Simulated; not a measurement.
**Sb⁵⁺ in [Kr] 4d10: an all-electron calculation**

Aim: the levels, the sizes of the orbitals and the parts of the energy of the antimony ion Sb5+.

Method: scalar-relativistic Kohn-Sham, HCTH/407, spin-polarised, spherical densities, point nucleus. Code: a radial shooting solver on a logarithmic mesh, Libxc functionals.

## Step 1: Starting point

| Property | Result |
| --- | --- |
| element | antimony (Z = 51) |
| charge | +5 |
| electrons | 46 |
| configuration | [Kr] 4d10 |

Outer shells as boxes (Hund's rule):

Sb⁵⁺
```
[Kr] core
4d [↑↓][↑↓][↑↓][↑↓][↑↓]
```

## Step 2: The calculation

Settings of this run:

```text
Z 51
configuration [Kr] 4d10 5s0 5p0
relativity scalar-relativistic
functional hcth_407
spin polarised
nucleus point
c 137.035999084
```

Run with:

```bash
$ python run_ks.py task.json out
```

The same process makes all the runs of this session.

What does the calculation give?

**Answer**, as computed:

```
                        quantity                      value
                    total energy        -6480.08663 hartree
exchange-correlation share of it                     2.67 %
                            −T/E                     1.0458
          highest occupied level             4d, -90.723 eV
    most extended occupied level  4d down, <r> = 0.995 bohr
 radius at density 0.001 e/bohr³                  2.59 bohr
    maxima of the radial density                          4
         ionisation energy, NIST            99.51 (exp.) eV
```

**Reading.** 4 principal shells are occupied and 4 maxima appear in the radial density. Relativity lifts −T/E to 1.046. The top level binds by 90.723 eV, 91 % of the NIST ionisation energy of 99.51 eV. 

**Sources of the measured values.**

NIST reports: ionisation energy of Sb⁵⁺ 99.51 ± 0.05 eV.

Time and hardware: the run behind this needed 0.2 s of wall time on one thread of Arm Neoverse V2. The host was shared with other jobs.
